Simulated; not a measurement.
# SbC: one candidate of a structure search, part 2 of 3

Where does this trial cell of SbC go when cell and atoms are let free?

DFT PBE, scalar-relativistic, plane waves, PAW.

## 3. Coarse relaxation

Contents of input.yaml:

```yaml
crystal:
  lattice:
    - [2.98193463, 0.0, 0.0]
    - [-0.04547611, 3.1309479, 0.0]
    - [-0.00342957, -0.28267618, 4.34457683]
  atoms:
    - { symbol: Sb, position: [0.50056797, 0.50004798, 0.49924499] }
    - { symbol: Sb, position: [0.000159, 0.99999797, 0.49915501] }
    - { symbol: C, position: [0.487883, 0.48878101, 0.000742] }
    - { symbol: C, position: [0.011228, 0.011783, 0.001144] }
basis:
  ecutwfc: 420
kpoints:
  mp_grid: { grid: [6, 6, 4] }
hamiltonian:
  xc: pbe
scf:
  occupations: { method: gaussian, width: 0.1 }
  lower_state_search: "off"
output:
  forces: true
  stress: true
  eigenvalues: true
relax:
  adjacent_minimum: "off"
  f_tol: 0.04
  max_steps: 70
  cell: { stress_tol: 0.4 }
```

Launch:

```console
$ dft run input.yaml --threads 1 --pin off --max-ram 2560MiB --backend cpu --events-out ev --progress --plain --runs-dir out
```

Output:

```text
Warning: RAYON_NUM_THREADS=1 ignored (pool sized by the plan → 1); use --threads N
Engine: dft, aarch64-unknown-linux-gnu
Pseudopotentials: kind: paw
Pseudopotential: Sb, paw, valence charge 15, recommended cutoff 420 eV (normal), Sb.paw
Pseudopotential: C, paw, valence charge 4, recommended cutoff 420 eV (normal), C.paw
Functional definition: PBE
  parameter kappa = 0.804
  parameter beta = 0.06672455060314922
  exchange = pbe_x(kappa = kappa, mu = beta*pi^2/3)
  correlation = pbe_c(beta = beta)
Crystal: 4 atoms, lattice volume = 40.562 Å³
Basis set: ecut = 420 eV, 797 PW (Γ), exchange–correlation on 40×48×60 points (8 copies of the dense FFT grid, shifted against one another)
Bands: 23, of which v1, the nominal top of the filled ones, is band 19 counted from 1 (18 counted from 0)
Symmetry: 1 space group operations
Space group: P1 (ITA 1), of the structure as read, at distance tolerance 3.4e-5 Å
k-points: 76 of 144 (time reversal used)
Non-local potential: Sb, projectors of the file, l = 0: 2, l = 1: 2, l = 2: 2, l = 3: 2
Non-local potential: C, projectors of the file, l = 0: 2, l = 1: 2, l = 2: 1
PAW form: soft (Blöchl's): semilocal exchange-correlation on the pseudo side does not see the compensation charge
PAW one-centre angular grid: Sb, 590 points (default); XC on 64 Gauss nodes
PAW one-centre angular grid: C, 110 points (default); XC on 64 Gauss nodes
Initial density: superposition of atomic densities (neutral atoms: chi_scale 0, normalization atom), corrected by the library's trained network
Initial wavefunctions: pseudopotential atomic-orbital guess
Functional: x = pbe(κ = 0.804, μ = 0.2195149727645171), c = pbe(β = 0.06672455060314922)
SCF iter   1: F=—  HF=-13443.674244 eV  |F-HF|=—  |Δ(HF+E_count)|=         —  Δρ=1.45e-2  dr2=2.33e-1  ethr=1.77e-3  ⟨swp⟩=7.3  Hψ=8992  notcnv=0
preconditioner: auto → Kerker (q_TF=auto, 2.699 Å⁻¹)  [metal: Δε(μ)=0.034 eV  Ē_g=24.018 eV  σ=0.100 eV  W_gap=0.19  n_scr=14 (ndim 8)  ℏωp=35.9 eV  f_vac=0.000  D(μ)=1.23/eV (n_scr^D=6)]
SCF iter   2: F=—  HF=-13443.645827 eV  |F-HF|=—  |Δ(HF+E_count)|=   2.84e-2  Δρ=8.77e-3  dr2=9.66e-2  ethr=6.14e-4  ⟨swp⟩=1.2  Hψ=2378  notcnv=0
SCF iter   3: F=—  HF=-13443.624991 eV  |F-HF|=—  |Δ(HF+E_count)|=   2.08e-2  Δρ=1.90e-3  dr2=1.50e-3  ethr=2.54e-4  ⟨swp⟩=2.2  Hψ=2699  notcnv=0  defer=1
SCF iter   4: F=—  HF=-13443.624602 eV  |F-HF|=—  |Δ(HF+E_count)|=   3.89e-4  Δρ=4.60e-4  dr2=1.39e-4  ethr=3.94e-6  ⟨swp⟩=2.0  Hψ=2415  notcnv=0  defer=4
SCF iter   5: F=—  HF=-13443.624566 eV  |F-HF|=—  |Δ(HF+E_count)|=   3.58e-5  Δρ=1.47e-4  dr2=1.01e-5  ethr=3.67e-7  ⟨swp⟩=2.1  Hψ=2388  notcnv=0  defer=4
SCF iter   6: F=—  HF=-13443.624557 eV  |F-HF|=—  |Δ(HF+E_count)|=   9.13e-6  Δρ=3.27e-5  dr2=6.35e-7  ethr=2.66e-8  ⟨swp⟩=2.0  Hψ=2287  notcnv=0  defer=6
SCF iter   7: F=-13443.624557 eV  HF=-13443.624557 eV  |F-HF|=3.28e-9  |Δ(HF+E_count)|=   4.51e-8  Δρ=5.56e-6  dr2=1.01e-8  ethr=2.63e-10  ⟨swp⟩=6.9  Hψ=7898  notcnv=0
SCF 1 converged in 7 iterations: F = -13443.624557 eV  dr2 = 1.01e-8
relax step   1: F+E_penalty+E_count = -13443.62455726 eV  Δ(F+E_penalty+E_count) = +0.000e0 eV  max|allowed force component| = 1.272e0 eV/Å  Δτ_max = 0.0000 Å  P = +233.820 GPa  Ω = 40.562 Å³  (7 SCF iters, dr2 threshold 1.00e-7 eV, accepted)
[... from here on, the SCF cycles and remarks between the steps are left out, and one step in 2 is shown ...]
relax step   2: F+E_penalty+E_count = -13450.23994995 eV  Δ(F+E_penalty+E_count) = -6.615e0 eV  max|allowed force component| = 1.376e0 eV/Å  Δτ_max = 0.0133 Å  P = +149.338 GPa  Ω = 44.990 Å³  energy of the carried Pulay correction = -1.050e-2 eV  (6 SCF iters, dr2 threshold 4.00e-7 eV, accepted)
relax step   4: F+E_penalty+E_count = -13457.81531971 eV  Δ(F+E_penalty+E_count) = -3.105e0 eV  max|allowed force component| = 2.150e0 eV/Å  Δτ_max = 0.0626 Å  P = +53.865 GPa  Ω = 54.485 Å³  energy of the carried Pulay correction = -2.975e-2 eV  (6 SCF iters, dr2 threshold 4.00e-7 eV, accepted)
relax step   6: F+E_penalty+E_count = -13463.37298634 eV  Δ(F+E_penalty+E_count) = -2.941e0 eV  max|allowed force component| = 2.961e0 eV/Å  Δτ_max = 0.1993 Å  P = +16.546 GPa  Ω = 62.121 Å³  energy of the carried Pulay correction = -4.270e-2 eV  (9 SCF iters, dr2 threshold 4.00e-7 eV, accepted)
relax step   8: F+E_penalty+E_count = -13463.81546438 eV  Δ(F+E_penalty+E_count) = -4.425e-1 eV  max|allowed force component| = 2.441e0 eV/Å  Δτ_max = 0.0934 Å  P = +11.065 GPa  Ω = 63.587 Å³  energy of the carried Pulay correction = -4.497e-2 eV  (11 SCF iters, accepted)
relax step  10: F+E_penalty+E_count = -13464.33358929 eV  Δ(F+E_penalty+E_count) = -1.710e-1 eV  max|allowed force component| = 1.177e-1 eV/Å  Δτ_max = 0.1211 Å  P = -1.706 GPa  Ω = 66.945 Å³  energy of the carried Pulay correction = -4.996e-2 eV  (7 SCF iters, dr2 threshold 4.00e-7 eV, accepted)
relax step  12: F+E_penalty+E_count = -13464.37046478 eV  Δ(F+E_penalty+E_count) = -1.563e-2 eV  max|allowed force component| = 2.559e-1 eV/Å  Δτ_max = 0.1862 Å  P = -0.179 GPa  Ω = 65.293 Å³  energy of the carried Pulay correction = -4.754e-2 eV  (7 SCF iters, dr2 threshold 4.00e-7 eV, accepted)
relax step  14: F+E_penalty+E_count = -13464.42618119 eV  Δ(F+E_penalty+E_count) = -2.693e-2 eV  max|allowed force component| = 2.464e-1 eV/Å  Δτ_max = 0.0410 Å  P = +0.689 GPa  Ω = 65.689 Å³  energy of the carried Pulay correction = -4.813e-2 eV  (6 SCF iters, dr2 threshold 4.00e-7 eV, accepted)
relax step  16: F+E_penalty+E_count = -13464.58455663 eV  Δ(F+E_penalty+E_count) = -1.286e-1 eV  max|allowed force component| = 5.548e-1 eV/Å  Δτ_max = 0.0486 Å  P = -2.709 GPa  Ω = 66.305 Å³  energy of the carried Pulay correction = -4.903e-2 eV  (6 SCF iters, dr2 threshold 4.00e-7 eV, accepted)
relax step  18: F+E_penalty+E_count = -13464.72495795 eV  Δ(F+E_penalty+E_count) = -8.680e-2 eV  max|allowed force component| = 3.588e-1 eV/Å  Δτ_max = 0.0959 Å  P = +2.293 GPa  Ω = 65.625 Å³  energy of the carried Pulay correction = -4.804e-2 eV  (7 SCF iters, dr2 threshold 4.00e-7 eV, accepted)
relax step  20: F+E_penalty+E_count = -13464.90512697 eV  Δ(F+E_penalty+E_count) = -1.068e-1 eV  max|allowed force component| = 1.502e0 eV/Å  Δτ_max = 0.1102 Å  P = -2.446 GPa  Ω = 66.033 Å³  energy of the carried Pulay correction = -4.863e-2 eV  (7 SCF iters, dr2 threshold 4.00e-7 eV, accepted)
relax step  22: F+E_penalty+E_count = -13465.53995404 eV  Δ(F+E_penalty+E_count) = -2.147e-1 eV  max|allowed force component| = 3.581e-1 eV/Å  Δτ_max = 0.1088 Å  P = +0.868 GPa  Ω = 66.254 Å³  energy of the carried Pulay correction = -4.896e-2 eV  (7 SCF iters, dr2 threshold 4.00e-7 eV, accepted)
relax step  24: F+E_penalty+E_count = -13465.59788633 eV  Δ(F+E_penalty+E_count) = -5.793e-2 eV  max|allowed force component| = 2.190e-1 eV/Å  Δτ_max = 0.0388 Å  P = +2.213 GPa  Ω = 66.808 Å³  energy of the carried Pulay correction = -4.976e-2 eV  (10 SCF iters, accepted)
relax step  26: F+E_penalty+E_count = -13465.67131246 eV  Δ(F+E_penalty+E_count) = -4.100e-2 eV  max|allowed force component| = 2.033e-1 eV/Å  Δτ_max = 0.0610 Å  P = -1.603 GPa  Ω = 70.410 Å³  energy of the carried Pulay correction = -5.480e-2 eV  (7 SCF iters, dr2 threshold 4.00e-7 eV, accepted)
relax step  28: F+E_penalty+E_count = -13465.70140333 eV  Δ(F+E_penalty+E_count) = -3.009e-2 eV  max|allowed force component| = 1.127e-1 eV/Å  Δτ_max = 0.0462 Å  P = +0.121 GPa  Ω = 70.052 Å³  energy of the carried Pulay correction = -5.432e-2 eV  (9 SCF iters, accepted)
relax step  30: F+E_penalty+E_count = -13465.70781749 eV  Δ(F+E_penalty+E_count) = -7.841e-4 eV  max|allowed force component| = 1.238e-1 eV/Å  Δτ_max = 0.0083 Å  P = +0.191 GPa  Ω = 70.113 Å³  energy of the carried Pulay correction = -5.440e-2 eV  (4 SCF iters, dr2 threshold 4.00e-7 eV, accepted)
relax step  32: F+E_penalty+E_count = -13465.70907613 eV  Δ(F+E_penalty+E_count) = -1.259e-3 eV  max|allowed force component| = 5.127e-2 eV/Å  Δτ_max = 0.0108 Å  P = +0.301 GPa  Ω = 69.787 Å³  energy of the carried Pulay correction = -5.396e-2 eV  (7 SCF iters, accepted)
relax step  34: F+E_penalty+E_count = -13466.61466025 eV  Δ(F+E_penalty+E_count) = -9.055e-1 eV  max|allowed force component| = 4.211e-1 eV/Å  Δτ_max = 0.0000 Å  P = +13.737 GPa  Ω = 69.949 Å³  stress off target by 2.31e1 GPa  SCF on the basis re-selected at this cell (its energy is not comparable with the rows above)  (8 SCF iters)
relax step  36: F+E_penalty+E_count = -13467.16266997 eV  Δ(F+E_penalty+E_count) = -2.378e-1 eV  max|allowed force component| = 1.366e-1 eV/Å  Δτ_max = 0.0285 Å  P = +3.014 GPa  Ω = 79.133 Å³  energy of the carried Pulay correction = -1.625e-2 eV  (7 SCF iters, dr2 threshold 4.00e-7 eV, accepted)
relax step  38: F+E_penalty+E_count = -13467.27007050 eV  Δ(F+E_penalty+E_count) = -4.198e-2 eV  max|allowed force component| = 1.717e-1 eV/Å  Δτ_max = 0.0379 Å  P = +0.253 GPa  Ω = 84.408 Å³  energy of the carried Pulay correction = -2.928e-2 eV  (6 SCF iters, dr2 threshold 4.00e-7 eV, accepted)
relax step  40: F+E_penalty+E_count = -13467.29833938 eV  Δ(F+E_penalty+E_count) = -6.882e-3 eV  max|allowed force component| = 1.975e-1 eV/Å  Δτ_max = 0.0635 Å  P = +0.315 GPa  Ω = 89.076 Å³  energy of the carried Pulay correction = -3.987e-2 eV  (6 SCF iters, dr2 threshold 4.00e-7 eV, accepted)
relax step  42: F+E_penalty+E_count = -13467.32816676 eV  Δ(F+E_penalty+E_count) = -1.219e-2 eV  max|allowed force component| = 6.362e-2 eV/Å  Δτ_max = 0.0507 Å  P = -0.118 GPa  Ω = 92.405 Å³  energy of the carried Pulay correction = -4.672e-2 eV  (7 SCF iters, dr2 threshold 4.00e-7 eV, accepted)
relax step  44: F+E_penalty+E_count = -13467.33185280 eV  Δ(F+E_penalty+E_count) = -3.686e-3 eV  max|allowed force component| = 3.439e-2 eV/Å  Δτ_max = 0.0153 Å  P = -0.083 GPa  Ω = 92.425 Å³  energy of the carried Pulay correction = -4.675e-2 eV  (9 SCF iters, accepted)
relax step  46: F+E_penalty+E_count = -13467.34451562 eV  Δ(F+E_penalty+E_count) = -5.525e-3 eV  max|allowed force component| = 5.406e-2 eV/Å  Δτ_max = 0.0282 Å  P = -0.105 GPa  Ω = 90.778 Å³  energy of the carried Pulay correction = -4.332e-2 eV  (6 SCF iters, dr2 threshold 4.00e-7 eV, accepted)
relax step  48: F+E_penalty+E_count = -13467.46230395 eV  Δ(F+E_penalty+E_count) = -1.169e-1 eV  max|allowed force component| = 4.325e-2 eV/Å  Δτ_max = 0.0000 Å  P = +1.355 GPa  Ω = 90.606 Å³  stress off target by 2.77e0 GPa  SCF on the basis re-selected at this cell (its energy is not comparable with the rows above)  (7 SCF iters)
relax step  50: F+E_penalty+E_count = -13467.50516429 eV  Δ(F+E_penalty+E_count) = -2.104e-3 eV  max|allowed force component| = 2.345e-1 eV/Å  Δτ_max = 0.0260 Å  P = -0.313 GPa  Ω = 98.959 Å³  energy of the carried Pulay correction = -1.045e-2 eV  (6 SCF iters, dr2 threshold 4.00e-7 eV, accepted)
relax step  52: F+E_penalty+E_count = -13467.51415227 eV  Δ(F+E_penalty+E_count) = -1.867e-3 eV  max|allowed force component| = 4.740e-2 eV/Å  Δτ_max = 0.0435 Å  P = -0.052 GPa  Ω = 102.914 Å³  energy of the carried Pulay correction = -1.769e-2 eV  (6 SCF iters, dr2 threshold 4.00e-7 eV, accepted)
relax step  54: F+E_penalty+E_count = -13467.53632945 eV  Δ(F+E_penalty+E_count) = -1.986e-2 eV  max|allowed force component| = 6.339e-3 eV/Å  Δτ_max = 0.0000 Å  P = +0.019 GPa  Ω = 102.229 Å³  stress off target by 1.48e-1 GPa  SCF on the basis re-selected at this cell (its energy is not comparable with the rows above)  (5 SCF iters)
[... 1 line left out ...]
SCF converged after 5 iterations
Free energy (F): -13467.536329 eV
Harris-Foulkes:  -13467.536329 eV  (|F-HF|=8.86e-10)
Internal energy: -13467.536326 eV  (E = F + TS)
E sigma→0 (E₀):  -13467.536328 eV
Entropy (-TS):   -0.000004 eV (-0.001 meV/atom)
Fermi energy:    6.215027 eV
--- Per-component energies (eV) ---
  E_band       = -463.333058
  E_kinetic    = 587.905037
  E_local      = -4347.194258  (includes V_loc(G=0)·N_el)
  E_nonlocal   = 780.508144
  E_hartree    = 1913.424713
  E_xc         = -370.019598
  E_vxc        = -307.418551  (∫ρ·V_xc dr)
  E_paw        = -9350.062003  (= ΣΔE_a)
  E_vpaw       = -1003.982900  (= ΣTr[D̂ρ^β])
  E_aug_tail   = 0.000011  (compensation charges beyond the density's cutoff)
  E_ewald      = -2682.098374
  E_smearing   = -0.000004  (= −TS)
  E_closure    = -0.000000  (closes the sum)
  Σ components = -13467.536329   (vs F -13467.536329, Δ=0.00e0)
--- Forces (eV/Å), atoms counted from 1 ---
  atom   1  Sb    -0.00262774    -0.00092498     0.00299775
  atom   2  Sb     0.00264949     0.00132439    -0.00305623
  atom   3  C      0.00181652    -0.00634770     0.00583991
  atom   4  C     -0.00183802     0.00591332    -0.00577721
  max |Σ_I F_I| component: 3.50e-5 eV/Å
--- Stress (GPa, compression-positive) ---
        0.123327      -0.015743      -0.053137
       -0.015743      -0.090007       0.006524
       -0.053137       0.006524       0.023559
  P = ⅓ Tr σ = 0.0190 GPa (0.190 kbar)
--- Band table (eV; the first three rows and the last of 76) ---
  k-point 0: bands = ["-23.1188", "-23.0748", "-23.0362", "-23.0344", "-23.0140", "-23.0010", "-22.9747", "-22.9663", "-22.9179", "-22.9000", "-9.1207", "-4.0251", "-2.7775", "-0.9285", "1.0665", "2.1102", "3.2191", "3.5728", "4.8949", "8.7847", "9.0425", "9.0510", "10.0154"]
  k-point 1: bands = ["-23.1183", "-23.0753", "-23.0359", "-23.0341", "-23.0134", "-23.0014", "-22.9741", "-22.9663", "-22.9182", "-22.9011", "-9.1016", "-3.9742", "-3.0008", "-0.9404", "1.1617", "1.8559", "3.3733", "4.1967", "4.9725", "8.5347", "8.6680", "9.1080", "9.3430"]
  k-point 2: bands = ["-23.1178", "-23.0758", "-23.0356", "-23.0338", "-23.0128", "-23.0019", "-22.9734", "-22.9664", "-22.9185", "-22.9022", "-9.0820", "-3.8955", "-3.2401", "-0.9519", "1.3216", "1.6192", "3.4014", "4.9305", "5.1567", "8.0389", "8.5603", "8.7082", "9.1308"]
  k-point 75: bands = ["-23.1105", "-23.0732", "-23.0534", "-23.0335", "-22.9861", "-22.9854", "-22.9675", "-22.9560", "-22.9435", "-22.9235", "-8.1095", "-5.5245", "-3.6849", "0.1784", "1.3406", "2.4105", "2.7188", "2.7779", "5.9835", "7.1969", "7.6286", "8.9744", "9.8207"]
--- Relaxed structure (51 steps of the walk, 46 accepted, 3 SCFs on fresh bases) ---
  F+E_penalty+E_count = -13467.53632945 eV   max|allowed force component| = 6.339e-3 eV/Å   (the final SCF, on the basis selected at the relaxed cell)
  cell:  # Å, volume = 102.2289 Å³
    - [4.563744551178009, 0.03391113208927304, -0.29097470372475187]
    - [-0.03399382414353587, 4.1421257056270875, -0.4217547755498396]
    - [-0.43240367968681004, -0.9654500320636213, 5.533618454515636]
  atoms:
    - { symbol: Sb, position: [0.4997201848316938, 0.6765023622818175, 0.8017845309560513] }
    - { symbol: Sb, position: [0.00019842239769171134, 0.8237976563088689, 0.19835851757518194] }
    - { symbol: C, position: [0.250090428096831, 0.40961580009479076, 0.00022779960305099878] }
    - { symbol: C, position: [0.2498289346737833, 0.09069414131452347, -8.48481342839956e-5] }
```

It took 10 min on 1 thread of Arm Neoverse V1, shared host; peak memory 0.42 GiB.

Step by step:

```
step  E - E(step 1) (eV/cell)  largest force component (eV/Å)  pressure (GPa)  volume (Å³)
   1                   0.0000                          1.2718          233.82        40.56
   2                  -6.6154                          1.3758          149.34        44.99
   3                 -11.0863                          1.6655           93.01        49.59
   4                 -14.1908                          2.1499           53.86        54.48
   5                 -16.8071                          2.7419           26.85        59.11
   6                 -19.7484                          2.9607           16.55        62.12
   7                 -14.7844                         37.0504           53.37        64.48
   8                 -20.1909                          2.4405           11.06        63.59
   9                 -20.5380                          1.3414            7.37        64.48
  10                 -20.7090                          0.1177           -1.71        66.94
  11                 -20.7303                          0.1527           -0.37        66.40
  12                 -20.7459                          0.2559           -0.18        65.29
  13                 -20.7747                          0.2602           -0.60        65.57
  14                 -20.8016                          0.2464            0.69        65.69
  15                 -20.8314                          0.3953           -1.47        65.49
  16                 -20.9600                          0.5548           -2.71        66.30
  17                 -21.0136                          1.6478           -1.41        67.18
  18                 -21.1004                          0.3588            2.29        65.62
  19                 -21.1738                          0.3362           -2.69        66.99
  20                 -21.2806                          1.5018           -2.45        66.03
  21                 -21.7007                          0.8719            2.63        65.58
  22                 -21.9154                          0.3581            0.87        66.25
  23                 -20.7200                          6.7108            1.00        68.21
  24                 -21.9733                          0.2190            2.21        66.81
  25                 -22.0058                          0.2107           -1.25        68.98
  26                 -22.0468                          0.2033           -1.60        70.41
  27                 -22.0231                          0.5090           -2.27        71.56
  28                 -22.0768                          0.1127            0.12        70.05
  29                 -22.0825                          0.1227            0.05        70.14
  30                 -22.0833                          0.1238            0.19        70.11
  31                 -22.0793                          0.0886           -0.64        69.82
  32                 -22.0845                          0.0513            0.30        69.79
  33                 -22.0846                          0.0066           -0.04        69.95
  34                 -22.9901                          0.4211           13.74        69.95
  35                 -23.3003                          0.2262            8.33        73.79
  36                 -23.5381                          0.1366            3.01        79.13
  37                 -23.6035                          0.1431            0.26        83.01
  38                 -23.6455                          0.1717            0.25        84.41
  39                 -23.6669                          0.2159            0.40        86.88
  40                 -23.6738                          0.1975            0.32        89.08
  41                 -23.6914                          0.1282            0.29        89.99
  42                 -23.7036                          0.0636           -0.12        92.40
  43                 -23.7016                          0.0930           -0.11        93.41
  44                 -23.7073                          0.0344           -0.08        92.42
  45                 -23.7144                          0.0172           -0.18        92.22
  46                 -23.7200                          0.0541           -0.11        90.78
  47                 -23.7209                          0.0148            0.04        90.61
  48                 -23.8377                          0.0432            1.36        90.61
  49                 -23.8785                          0.0611            0.99        93.86
  50                 -23.8806                          0.2345           -0.31        98.96
  51                 -23.8877                          0.0970           -0.02       102.03
  52                 -23.8896                          0.0474           -0.05       102.91
  53                 -23.8919                          0.0054           -0.01       102.23
  54                 -23.9118                          0.0063            0.02       102.23
```

Step 1 is the start. Steps 34, 48, 54 each repeat the geometry before them on a plane-wave basis chosen anew, so the energy can jump there without any move. Steps 7, 23, 27, 31, 43 were tried and not accepted.

|  | before | after | change |
| --- | --- | --- | --- |
| a (Å) | 2.982 | 4.573 | +53.4 % |
| b (Å) | 3.131 | 4.164 | +33.0 % |
| c (Å) | 4.354 | 5.634 | +29.4 % |
| α (°) | 93.72 | 105.63 | +12.7 % |
| β (°) | 90.05 | 98.07 | +8.9 % |
| γ (°) | 90.83 | 89.67 | -1.3 % |
| volume (Å³/atom) | 10.14 | 25.56 | +152.0 % |
| shortest distance (Å) | 2.047 | 1.327 | -35.1 % |
| space group (0.01 Å) | P1 | P-1 | changed |

The end holds layers, chains or molecules that no bond joins, and this functional has no dispersion term, so the space between them comes out too large.

(Continued in part 3 of 3.)
